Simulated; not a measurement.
# Os: stress in a strained cell

Os is deformed so: zz strain of +3 %. What stress and forces result, by LAPW, PAW and all-electron datasets made for the crystal?

Method: DFT PBEsol, scalar-relativistic.

6 further runs of the same task are left out: 6 that didn't finish.

## 1. The system as given

Symmetry: P6_3/mmc, No. 194, hexagonal system. The conventional cell has a = 2.734 Å, b = 2.734 Å, c = 4.320 Å, α = 90.00°, β = 90.00°, γ = 120.00°. Around Os (site symmetry -6m2) lie 12 Os at 2.68 to 2.73 Å.

Coordinates:

```cif
data_structure
_symmetry_space_group_name_H-M 'P 1'
_symmetry_Int_Tables_number 1
_cell_length_a 2.7341
_cell_length_b 2.7341
_cell_length_c 4.3197
_cell_angle_alpha 90.000
_cell_angle_beta 90.000
_cell_angle_gamma 120.000
_cell_volume 27.96
loop_
_atom_site_label
_atom_site_type_symbol
_atom_site_fract_x
_atom_site_fract_y
_atom_site_fract_z
_atom_site_occupancy
Os1 Os 0.33333 0.66667 0.25000 1
Os2 Os 0.66667 0.33333 0.75000 1
```

Atoms are numbered in the order of the input: Os1, Os2.

## 2. The deformed structure

Space group P6_3/mmc before, P6_3/mmc after.

## 3. LAPW, all electrons

input.yaml reads:

```yaml
crystal:
  lattice:
    - [2.7340999755, 0.0, 0.0]
    - [-1.3670499878, 2.3678000353, 0.0]
    - [0.0, 0.0, 4.449291]
  atoms:
    - { symbol: Os, position: [0.3333333333, 0.6666666667, 0.25] }
    - { symbol: Os, position: [0.6666666667, 0.3333333333, 0.75] }
kpoints:
  mp_grid: { grid: [15, 15, 9] }
  band_path:
    path:
      - [0.0, 0.0, 0.0]
      - [0.5, 0.0, 0.0]
      - [0.3333333333, 0.3333333333, 0.0]
      - [0.0, 0.0, 0.0]
      - [0.0, 0.0, 0.5]
      - [0.5, 0.0, 0.5]
      - [0.3333333333, 0.3333333333, 0.5]
      - [0.0, 0.0, 0.5]
      - [0.5, 0.0, 0.5]
    npoints: 5
scf:
  occupations: { method: fermi_dirac, width: 0.05 }
hamiltonian:
  xc: pbesol
  pseudopotentials: { kind: all_electron, lapw: { basis_error: 0.0005 } }
output:
  forces: true
  stress: true
  eigenvalues: true
```

Launch:

```bash
dft run input.yaml --threads 1 --pin off --max-ram 3072MiB --backend cpu --events-out ev --progress --plain --runs-dir out
```

What it wrote:

```text
LAPW: plane waves up to 8.914 Å⁻¹, error target 5.0e-4 eV per atom; small_component_spin mean_spin; Os in spheres of 1.364 Å, 40 of its electrons in bands, Dirac shells []
Engine: dft
Pseudopotentials: kind: all_electron
Pseudopotential: Os, LAPW, valence charge 40, Koelling and Harmon's equation, gaussian nucleus
Functional definition: PBEsol
  exchange = pbesol_x
  correlation = pbesol_c
Crystal: 2 atoms, lattice volume = 28.804 Å³
Basis set: ecut = 302.72645677337937 eV, 337 PW (Γ), exchange–correlation at level 2
Bands: 48, of which v1, the nominal top of the filled ones, is band 40 counted from 1 (39 counted from 0)
Symmetry: 24 space group operations
Space group: P63/mmc (ITA 194), of the structure as read, at distance tolerance 3.1e-5 Å
k-points: 135 of 2025
Non-local potential: Os, projectors of the file, none
Initial density: superposition of atomic densities (chi_scale 0.1, normalization cell)
Initial wavefunctions: plane waves of lowest kinetic energy (no species holds an atomic orbital)
Functional: x = pbesol(κ = 0.804, μ = 0.12345679012345678), c = pbesol(β = 0.046)
iter 1 solved again at ethr=1.10e-4 eV; its pass at ethr=1.00e-1 eV (dr2=8.77e-2 eV) is discarded
SCF iter   1: F=—  HF=-938585.190019 eV  |F-HF|=—  |Δ(HF+E_count)|=         —  Δρ=2.71e-2  dr2=8.82e-2  ethr=1.10e-4  ⟨swp⟩=3.0  Hψ=41097  notcnv=0
preconditioner: auto → Kerker (q_TF=auto, 3.235 Å⁻¹)  [metal: Δε(μ)=0.035 eV  Ē_g=41.612 eV  σ=0.050 eV  W_gap=0.17  n_scr=22 (ndim 8)  ℏωp=51.8 eV  f_vac=0.000  D(μ)=1.19/eV (n_scr^D=8)]
SCF iter   2: F=—  HF=-938584.843158 eV  |F-HF|=—  |Δ(HF+E_count)|=   3.47e-1  Δρ=1.06e-2  dr2=1.76e-2  ethr=1.10e-4  ⟨swp⟩=2.5  Hψ=20075  notcnv=0
SCF iter   3: F=—  HF=-938584.827791 eV  |F-HF|=—  |Δ(HF+E_count)|=   1.54e-2  Δρ=7.21e-3  dr2=9.37e-3  ethr=2.20e-5  ⟨swp⟩=2.0  Hψ=18954  notcnv=0
SCF iter   4: F=—  HF=-938584.825920 eV  |F-HF|=—  |Δ(HF+E_count)|=   1.87e-3  Δρ=4.06e-3  dr2=3.61e-3  ethr=1.17e-5  ⟨swp⟩=2.0  Hψ=18954  notcnv=0
iter 5 solved again at ethr=4.33e-7 eV; its pass at ethr=4.51e-6 eV (dr2=3.46e-4 eV) is discarded
SCF iter   5: F=—  HF=-938584.825955 eV  |F-HF|=—  |Δ(HF+E_count)|=   3.47e-5  Δρ=1.12e-3  dr2=3.46e-4  ethr=4.33e-7  ⟨swp⟩=2.0  Hψ=32232  notcnv=0
SCF iter   6: F=—  HF=-938584.825963 eV  |F-HF|=—  |Δ(HF+E_count)|=   8.85e-6  Δρ=2.38e-4  dr2=1.18e-5  ethr=4.33e-7  ⟨swp⟩=2.0  Hψ=18955  notcnv=0
SCF iter   7: F=—  HF=-938584.825963 eV  |F-HF|=—  |Δ(HF+E_count)|=   6.58e-7  Δρ=6.23e-5  dr2=1.11e-6  ethr=1.48e-8  ⟨swp⟩=2.0  Hψ=18953  notcnv=0
SCF iter   8: F=-938584.825963 eV  HF=-938584.825963 eV  |F-HF|=3.11e-8  |Δ(HF+E_count)|=   2.14e-7  Δρ=1.59e-5  dr2=7.07e-8  ethr=1.39e-9  ⟨swp⟩=2.0  Hψ=18953  notcnv=0
SCF 1 converged in 8 iterations: F = -938584.825963 eV  dr2 = 7.07e-8
NSCF: frozen V_eff on 41 k-points
SCF converged after 8 iterations
Free energy (F): -938584.825963 eV
Harris-Foulkes:  -938584.825963 eV  (|F-HF|=3.11e-8)
Internal energy: -938584.816942 eV  (E = F + TS)
E sigma→0 (E₀):  -938584.821452 eV
Entropy (-TS):   -0.009021 eV (-4.510 meV/atom)
Fermi energy:    31.456609 eV
--- Per-component energies (eV) ---
  E_band       = -5106.460080
  E_kinetic    = 1058220.705606
  E_xc         = -18247.644991
  E_electrostatic = -1978557.877558  (all electrons and nuclei)
  E_smearing   = -0.009021  (= −TS)
  E_closure    = 0.000000  (closes the sum)
  E_atoms      = -938560.931176  (free atoms, spherical and without spin; not in F)
  Σ components = -938584.825963   (vs F -938584.825963, Δ=0.00e0)
  Basis errors (estimates in eV, not in F): energy 1.1e-4 per atom: plane waves 9.2e-5 (4.6e-5 summed), levels above the bands 3.6e-116, relativity 1.5e-8, radial functions 1.6e-5, core shells 6.9e-7; eigenvalues (radial functions only) 1.1e-6; not estimated: angular momenta, meshes, grids; target (lapw.basis_error) 5.0e-4; muffin-tin radii Os 1.364 Å
--- Forces (eV/Å), atoms counted from 1 ---
  atom   1  Os     0.00000000     0.00000000    -0.00000000
  atom   2  Os     0.00000000    -0.00000000     0.00000000
  max |Σ_I F_I| component: 9.25e-17 eV/Å
--- Stress (GPa, compression-positive) ---
       -8.838448      -0.000000       0.000000
        0.000000      -8.838448      -0.000000
        0.000000      -0.000000     -25.612787
  P = ⅓ Tr σ = -14.4299 GPa (-144.299 kbar)
--- Band table (eV; the first three rows and the last of 135) ---
  k-point 0: bands = ["-235.8670", "-235.8670", "-235.8586", "-235.8586", "-235.8586", "-235.8586", "-235.8563", "-235.8563", "-235.8563", "-235.8563", "-55.0918", "-55.0021", "-15.6318", "-15.6248", "-15.6241", "-15.6230", "-15.6230", "-15.6221", "-15.6147", "-15.6147", "-15.6135", "-15.6135", "-15.6123", "-15.6123", "-15.6071", "-15.6063", "-14.9837", "-14.1252", "-14.1252", "-13.9927", "-13.9880", "-13.9880", "20.7452", "23.8706", "28.4563", "28.5795", "28.5795", "29.3086", "29.3086", "30.2408", "30.2408", "31.1386", "33.1168", "33.1168", "39.7673", "44.9050", "46.8019", "48.1289"]
  k-point 1: bands = ["-235.8670", "-235.8670", "-235.8586", "-235.8586", "-235.8586", "-235.8586", "-235.8563", "-235.8563", "-235.8563", "-235.8563", "-55.0891", "-55.0048", "-15.6317", "-15.6247", "-15.6245", "-15.6232", "-15.6232", "-15.6220", "-15.6152", "-15.6152", "-15.6141", "-15.6141", "-15.6110", "-15.6110", "-15.6071", "-15.6063", "-14.9553", "-14.1211", "-14.1211", "-14.0242", "-13.9922", "-13.9922", "20.8880", "23.8780", "28.3823", "28.5156", "28.5156", "29.2290", "29.2290", "30.4249", "30.4249", "30.6752", "33.1195", "33.1195", "40.4264", "44.5819", "47.4459", "47.6985"]
  k-point 2: bands = ["-235.8670", "-235.8670", "-235.8586", "-235.8586", "-235.8586", "-235.8586", "-235.8563", "-235.8563", "-235.8563", "-235.8563", "-55.0814", "-55.0127", "-15.6312", "-15.6255", "-15.6243", "-15.6235", "-15.6235", "-15.6220", "-15.6174", "-15.6174", "-15.6128", "-15.6128", "-15.6097", "-15.6097", "-15.6070", "-15.6064", "-14.8730", "-14.1143", "-14.1093", "-14.1093", "-14.0042", "-14.0042", "21.3007", "23.8667", "28.1876", "28.4066", "28.4066", "29.0263", "29.0263", "29.6500", "30.8809", "30.8809", "33.0816", "33.0816", "42.0555", "44.2010", "46.7916", "48.6535"]
  k-point 134: bands = ["-235.8670", "-235.8670", "-235.8586", "-235.8586", "-235.8586", "-235.8586", "-235.8563", "-235.8563", "-235.8563", "-235.8563", "-54.9820", "-54.9820", "-15.6239", "-15.6239", "-15.6234", "-15.6229", "-15.6229", "-15.6226", "-15.6226", "-15.6215", "-15.6131", "-15.6131", "-15.6118", "-15.6113", "-15.6113", "-15.6106", "-14.7739", "-14.7739", "-14.6020", "-14.5505", "-14.1776", "-14.1776", "25.8798", "25.8798", "26.5154", "26.8675", "28.1343", "28.1343", "29.9666", "30.3220", "33.1338", "33.1338", "39.2930", "39.2930", "40.7668", "40.7668", "42.1146", "43.0366"]
```

It took 66 s on 1 thread of Arm Neoverse V2, shared host; peak memory 0.7 GiB.

Result: pressure -14.43 GPa; no gap.

## 4. PAW with frozen cores

input.yaml reads:

```yaml
crystal:
  lattice:
    - [2.7340999755, 0.0, 0.0]
    - [-1.3670499878, 2.3678000353, 0.0]
    - [0.0, 0.0, 4.449291]
  atoms:
    - { symbol: Os, position: [0.3333333333, 0.6666666667, 0.25] }
    - { symbol: Os, position: [0.6666666667, 0.3333333333, 0.75] }
kpoints:
  mp_grid: { grid: [15, 15, 9] }
scf:
  occupations: { method: fermi_dirac, width: 0.05 }
hamiltonian:
  xc: pbesol
  pseudopotentials: { kind: paw }
output:
  forces: true
  stress: true
  eigenvalues: true
  efg: { contact_densities: true }
  write_density: true
  write_potential: true
  elf: true
  volumetric_format: npy
```

Launch:

```bash
dft run input.yaml --threads 1 --pin off --max-ram 3072MiB --backend cpu --events-out ev --progress --plain --runs-dir out
```

What it wrote:

```text
Os: output.efg is read without spin–orbit coupling, which moves field gradients at and beside such atoms by some per cent and up to a factor of two; PAW files take it under magnetization.noncollinear and magnetization.spin_orbit
[... 1 set-up line as earlier in the session ...]
Pseudopotentials: kind: paw
Pseudopotential: Os, paw, valence charge 16, recommended cutoff 420 eV (normal)
[... 3 set-up lines as earlier in the session ...]
Crystal: 2 atoms, lattice volume = 28.804 Å³
Basis set: ecut = 420 eV, 573 PW (Γ), exchange–correlation on 40×40×60 points (8 copies of the dense FFT grid, shifted against one another)
Bands: 20, of which v1, the nominal top of the filled ones, is band 16 counted from 1 (15 counted from 0)
[... 2 set-up lines as earlier in the session ...]
k-points: 135 of 2025
Non-local potential: Os, projectors of the file, l = 0: 3, l = 1: 2, l = 2: 2, l = 3: 1
PAW form: soft (Blöchl's): semilocal exchange-correlation on the pseudo side does not see the compensation charge
PAW frozen core: Os, regenerated for the run's functional, and the local potential with it (the file was generated under x = pbe(κ = 0.804, μ = 0.2195149727645171), c = pbe(β = 0.06672455060314922))
PAW one-centre angular grid: Os, 590 points (default); XC on 64 Gauss nodes
Initial density: superposition of atomic densities (neutral atoms: chi_scale 0, normalization atom), corrected by the library's trained network
Initial wavefunctions: pseudopotential atomic-orbital guess
[... 1 set-up line as earlier in the session ...]
SCF iter   1: F=—  HF=-22502.051257 eV  |F-HF|=—  |Δ(HF+E_count)|=         —  Δρ=1.02e-2  dr2=1.41e-2  ethr=1.77e-3  ⟨swp⟩=4.8  Hψ=10579  notcnv=0
preconditioner: auto → none  [metal: Δε(μ)=0.012 eV  Ē_g=6.625 eV  σ=0.050 eV  W_gap=0.06  n_scr=8 (ndim 8)  ℏωp=27.7 eV  f_vac=0.000  D(μ)=1.08/eV (n_scr^D=2)  sad-step TF]
SCF iter   2: F=—  HF=-22502.050934 eV  |F-HF|=—  |Δ(HF+E_count)|=   3.23e-4  Δρ=5.77e-3  dr2=4.36e-3  ethr=4.41e-5  ⟨swp⟩=1.3  Hψ=3966  notcnv=0
SCF iter   3: F=—  HF=-22502.050820 eV  |F-HF|=—  |Δ(HF+E_count)|=   1.14e-4  Δρ=2.90e-4  dr2=1.42e-5  ethr=1.36e-5  ⟨swp⟩=2.0  Hψ=3714  notcnv=0
SCF iter   4: F=—  HF=-22502.050831 eV  |F-HF|=—  |Δ(HF+E_count)|=   1.01e-5  Δρ=4.16e-5  dr2=3.73e-7  ethr=4.42e-8  ⟨swp⟩=2.0  Hψ=3816  notcnv=0
iter 5 did not close the SCF: its close was put off for the readings that it lacked (scf_convergence_deferred on its scf_iter line)
SCF iter   5: F=-22502.050830 eV  HF=-22502.050830 eV  |F-HF|=1.86e-9  |Δ(HF+E_count)|=   8.33e-8  Δρ=5.35e-6  dr2=5.24e-9  ethr=1.16e-9  ⟨swp⟩=2.0  Hψ=3782  notcnv=0
SCF iter   6: F=-22502.050830 eV  HF=-22502.050830 eV  |F-HF|=8.73e-11  |Δ(HF+E_count)|=  5.89e-10  Δρ=1.02e-6  dr2=1.56e-10  ethr=1.64e-11  ⟨swp⟩=4.9  Hψ=13989  notcnv=0
SCF 1 converged in 6 iterations: F = -22502.050830 eV  dr2 = 1.56e-10
SCF converged after 6 iterations
Free energy (F): -22502.050830 eV
Harris-Foulkes:  -22502.050830 eV  (|F-HF|=8.73e-11)
Internal energy: -22502.041812 eV  (E = F + TS)
E sigma→0 (E₀):  -22502.046321 eV
Entropy (-TS):   -0.009019 eV (-4.509 meV/atom)
Fermi energy:    24.932041 eV
--- Per-component energies (eV) ---
  E_band       = -160.753873
  E_kinetic    = 1121.506361
  E_local      = -1627.865573  (includes V_loc(G=0)·N_el)
  E_nonlocal   = 2.043612
  E_hartree    = 666.757258
  E_xc         = -529.586137
  E_vxc        = -566.368630  (∫ρ·V_xc dr)
  E_paw        = -17759.439763  (= ΣΔE_a)
  E_vpaw       = -423.583750  (= ΣTr[D̂ρ^β])
  E_aug_tail   = -0.000176  (compensation charges beyond the density's cutoff)
  E_ewald      = -4375.953261
  E_core_change = 0.495866  (= ΣΔE_core)
  E_smearing   = -0.009019  (= −TS)
  E_closure    = 0.000000  (closes the sum)
  Σ components = -22502.050830   (vs F -22502.050830, Δ=0.00e0)
--- Forces (eV/Å), atoms counted from 1 ---
  atom   1  Os    -0.00000000     0.00000000    -0.00000000
  atom   2  Os     0.00000000    -0.00000000     0.00000000
  max |Σ_I F_I| component: 7.40e-17 eV/Å
--- Stress (GPa, compression-positive) ---
       -8.863486      -0.000000       0.000000
        0.000000      -8.863486      -0.000000
        0.000000      -0.000000     -25.634517
  P = ⅓ Tr σ = -14.4538 GPa (-144.538 kbar)
--- PAW observables at the nuclei: V_zz in 10²¹ V/m², potentials from the cell's mean, atoms counted from 1 ---
  atom   1  Os V_zz =    -0.618629   η = 0.0000   by run symmetry: allowed
            electrostatic potential = -15468.842937 V   contact ρ = 10298577.672774 e/Å³
  atom   2  Os V_zz =    -0.618629   η = 0.0000   by run symmetry: allowed
            electrostatic potential = -15468.842937 V   contact ρ = 10298577.672774 e/Å³
--- Band table (eV; the first three rows and the last of 135) ---
  k-point 0: bands = ["-61.6134", "-61.5237", "-21.5081", "-20.6501", "-20.6501", "-20.5170", "-20.5115", "-20.5115", "14.2139", "17.3444", "21.9305", "22.0540", "22.0540", "22.7833", "22.7833", "23.7156", "23.7156", "24.6134", "26.5925", "26.5925"]
  k-point 1: bands = ["-61.6107", "-61.5264", "-21.4797", "-20.6459", "-20.6459", "-20.5485", "-20.5157", "-20.5157", "14.3570", "17.3517", "21.8565", "21.9901", "21.9901", "22.7037", "22.7037", "23.8998", "23.8998", "24.1501", "26.5951", "26.5951"]
  k-point 2: bands = ["-61.6030", "-61.5342", "-21.3975", "-20.6386", "-20.6340", "-20.6340", "-20.5278", "-20.5278", "14.7704", "17.3403", "21.6620", "21.8809", "21.8809", "22.5009", "22.5009", "23.1252", "24.3559", "24.3559", "26.5569", "26.5569"]
  k-point 134: bands = ["-61.5035", "-61.5035", "-21.2986", "-21.2986", "-21.1256", "-21.0744", "-20.7030", "-20.7030", "19.3548", "19.3548", "19.9909", "20.3429", "21.6095", "21.6095", "23.4423", "23.7979", "26.6095", "26.6095", "32.7636", "32.7636"]
```

It took 5 s on 1 thread of Arm Neoverse V2, shared host; peak memory 0.38 GiB.

Read from it: pressure -14.45 GPa; no gap; Vzz Os1 -0.62 (η = 0.00) (10²¹ V/m²).

Density in a lattice plane of the grid's cell (edges 2.73 and 4.45 Å, at 0.333 of the third edge), which holds Os.

Ten even steps from ' ' (0.31 e/Å³) to '@' (7.90 e/Å³):
```
                  ....      
              ::------::..  
            ::==**####**--..
          ..--**@@@@@@%%++::
..        ..==##@@@@@@@@**--
          ..--##@@@@@@%%++::
            ::==**%%##**--..
              ::--==--::..  
                ......      
                            
                            
                            
    ....                    
  ........                  
....::::..                  
  ........                  
    ....                    
                            
                            
                            
```
Columns run along the first of these edges and rows up along the second, over one cell in 14 and 20 even steps from the bottom left corner. Atoms in the plane (fractional): Os at (0.67, 0.75).

ELF in the same plane.

Ten even steps from '0' (0.24) to '9' (0.69):
```
12222111122111
01221025777641
11220158999984
21220379856996
21321489613897
21220389856996
01220159999984
01221025777641
12221111222111
21111221000012
10000222211222
00000112222221
01221111222210
23443200112100
24554200111100
23443201112100
11221111222210
00000112222221
10000222211222
21112221000012
```
Columns run along the first of these edges and rows up along the second, over one cell in 14 and 20 even steps from the bottom left corner. Atoms in the plane (fractional): Os at (0.67, 0.75).

Both are smooth fields of the valence electrons: close to the nuclei they are not physical.

[end of part 1 of 2]
